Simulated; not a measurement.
# Ge: a trial structure relaxed

The task: take a trial cell of Ge to zero force and stress.

Method: DFT PBE, scalar-relativistic, plane waves, PAW.

## (1) The structure to begin with

It takes space group Pmma (No. 51, orthorhombic). Conventional cell: a = 19.113 Å, b = 3.485 Å, c = 3.661 Å, α = 90.00°, β = 90.00°, γ = 90.00°. Around Ge (site symmetry m) lie 4 Ge at 2.37 to 2.42 Å. Around Ge (site symmetry mm2) lie 4 Ge at 2.30 to 2.52 Å. Around Ge (site symmetry 2/m) lie 4 Ge at 2.42 Å. Ge (site symmetry m) is surrounded by 4 Ge at 2.30 to 2.52 Å.

Structure file:

```
CELL_PARAMETERS angstrom
19.11265 0.00000 0.00000
0.00000 3.48544 0.00000
0.00000 0.00000 3.66063
ATOMIC_POSITIONS crystal
Ge 0.91492 0.50000 0.88840
Ge 0.25000 0.00000 0.64374
Ge 0.58508 0.50000 0.88840
Ge 0.75000 0.00000 0.35626
Ge 0.41492 0.50000 0.11160
Ge 0.08508 0.50000 0.11160
Ge 0.00000 0.00000 0.00000
Ge 0.83180 0.00000 0.81668
Ge 0.66820 0.00000 0.81668
Ge 0.50000 0.00000 0.00000
Ge 0.33180 0.00000 0.18332
Ge 0.16820 0.00000 0.18332
```

Recipe of the guess: 4-connected net of one element (Pmma, No. 51). Lengths come from tabulated atomic sizes and are only a guess.

## (2) A first look at the guess

File input.yaml:

```yaml
crystal:
  lattice:
    - [19.11265006, 0.0, 0.0]
    - [0.0, 3.48544144, 0.0]
    - [0.0, 0.0, 3.66062941]
  atoms:
    - { symbol: Ge, position: [0.914917, 0.5, 0.88839751] }
    - { symbol: Ge, position: [0.25, 0.0, 0.6437395] }
    - { symbol: Ge, position: [0.585083, 0.5, 0.88839751] }
    - { symbol: Ge, position: [0.75, 0.0, 0.3562605] }
    - { symbol: Ge, position: [0.414917, 0.5, 0.11160249] }
    - { symbol: Ge, position: [0.085083, 0.5, 0.11160249] }
    - { symbol: Ge, position: [0.0, 0.0, 0.0] }
    - { symbol: Ge, position: [0.83180398, 0.0, 0.81668151] }
    - { symbol: Ge, position: [0.66819602, 0.0, 0.81668151] }
    - { symbol: Ge, position: [0.5, 0.0, 0.0] }
    - { symbol: Ge, position: [0.33180398, 0.0, 0.18331849] }
    - { symbol: Ge, position: [0.16819602, 0.0, 0.18331849] }
basis:
  ecutwfc: 420
kpoints:
  mp_grid: { grid: [1, 6, 6] }
hamiltonian:
  xc: pbe
scf:
  occupations: { method: gaussian, width: 0.1 }
  lower_state_search: "off"
output:
  forces: true
  stress: true
  eigenvalues: true
```

Command:

```sh
$ dft run input.yaml --threads 1 --pin off --max-ram 2560MiB --backend cpu --events-out ev --progress --plain --runs-dir out
```

The program printed, cut to the lines that bear on the results:

```text
Warning: RAYON_NUM_THREADS=1 ignored (pool sized by the plan → 1); use --threads N
[...]
Pseudopotentials: kind: paw
Pseudopotential: Ge, paw, valence charge 14, recommended cutoff 420 eV (normal), Ge.paw
Functional definition: PBE
[...]
Crystal: 12 atoms, lattice volume = 243.857 Å³
Basis set: ecut = 420 eV, 4777 PW (Γ), exchange–correlation on 256×48×50 points (8 copies of the dense FFT grid, shifted against one another)
Bands: 101, of which v1, the nominal top of the filled ones, is band 84 counted from 1 (83 counted from 0)
Symmetry: 8 space group operations
Space group: Pmma (ITA 51), of the structure as read, at distance tolerance 6.2e-5 Å
k-points: 16 of 36
[...]
Entropy (-TS):   -0.035189 eV (-2.932 meV/atom)
Fermi energy:    9.704617 eV
[...]
--- Forces (eV/Å), atoms counted from 1 ---
  atom   1  Ge    -0.02800760     0.00000000    -0.23656681
  atom   2  Ge     0.00000000     0.00000000     2.18803630
  atom   3  Ge     0.02800760     0.00000000    -0.23656681
  atom   4  Ge     0.00000000     0.00000000    -2.18803630
  atom   5  Ge    -0.02800760     0.00000000     0.23656681
  atom   6  Ge     0.02800760     0.00000000     0.23656681
  atom   7  Ge    -0.00000000     0.00000000     0.00000000
  atom   8  Ge     0.15500371     0.00000000     0.82287710
[...]
--- Stress (GPa, compression-positive) ---
       24.100918       0.000000       0.000000
        0.000000      16.680982       0.000000
        0.000000       0.000000       5.298956
  P = ⅓ Tr σ = 15.3603 GPa (153.603 kbar)
--- Band table (eV; the first three rows and the last of 16) ---
[...]
```

It took 34 s on 1 thread of Arm Neoverse V1, shared host; peak memory 0.62 GiB.

From the probe: pressure 15.4 GPa, largest force 2.19 eV/Å, gap on this mesh none (metal). A guess like this is first relaxed loosely on the coarse mesh.

(Part 1 of 3 ends here.)
